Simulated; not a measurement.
# SnTe: the cell at several levels of theory

Aim: relax SnTe in the rocksalt structure with PBE and r2SCAN and see how far the functionals disagree on the cell.

Code: an electronic-structure code. PAW datasets, plane waves, zero pressure. Spin-unpolarised throughout; all numbers are computed.

## Step 1: Starting point

This is the cell as the run starts from it, not yet at rest; its lengths are not the crystal's.

It is cubic, Fm-3m (No. 225); conventional cell a = 5.901 Å, 25.68 Å³ an atom. Around Sn lie 6 Te at 2.95 Å; around Te lie 6 Sn at 2.95 Å.

Coordinates:

```
Sn Te
1.0
     0.00000    2.95042    2.95042
     2.95042    0.00000    2.95042
     2.95042    2.95042    0.00000
Sn Te
1 1
Direct
  0.00000 0.00000 0.00000
  0.50000 0.50000 0.50000
```

## Step 2: Relaxation with PBE

input.yaml reads:

```yaml
crystal:
  lattice:
    - [0.0, 2.950418, 2.950418]
    - [2.950418, 0.0, 2.950418]
    - [2.950418, 2.950418, 0.0]
  atoms:
    - { symbol: Sn, position: [0.0, 0.0, 0.0] }
    - { symbol: Te, position: [0.5, 0.5, 0.5] }
kpoints:
  mp_grid: { grid: [6, 6, 6] }
hamiltonian:
  xc: pbe
scf:
  occupations: { method: fermi_dirac, width: 0.02 }
relax:
  f_tol: 0.005
  cell: {}
```

Launch:

```sh
$ dft run input.yaml --threads 2 --pin off --max-ram 2211MiB --backend cpu --events-out ev --progress --plain --runs-dir out
```

After this run come: r2SCAN: cell and atoms.

Q: Predict the outcome of this session. Wanted: for each run, a; volume; space group; SCF geometries.

The runs gave:

```
 level  a (Å)  volume (Å³/atom)  space group  SCF geometries
   PBE  6.411            32.932        Fm-3m               6
r2SCAN  6.379            32.441        Fm-3m               4
```

**Reading.** The first relaxation changed the volume by +28.2 % from the start. The volume runs from r2SCAN (least) to PBE (most), a spread of 1.5 %, or 0.5 % in length if all axes shared it alike. A measured a is 6.321 Å (“Superconducting properties of the In substituted Topological Crystalline Insulator, SnTe”, 2013, arxiv:1304.4869); the misses are PBE +1.4 %, r2SCAN +0.9 %. 3 values of this kind are on record in papers (6.3129 to 6.327 Å); this one was drawn at random. The calculation is for a static lattice, without the thermal expansion and zero-point motion that a measured cell holds.

**Sources of the measured values.**

“Superconducting properties of the In substituted Topological Crystalline Insulator, SnTe”, 2013, arxiv:1304.4869 reports, for a bulk crystal of SnTe: lattice constant a 6.321 Å.

Wall times with 2 atoms in the input: PBE relaxation, 6.1 s; r2SCAN relaxation, 14 s. They ran on 2 threads of Arm Neoverse N1. This isn't a like-for-like benchmark. The hosts were shared, so the times are rough. The program was a development build.
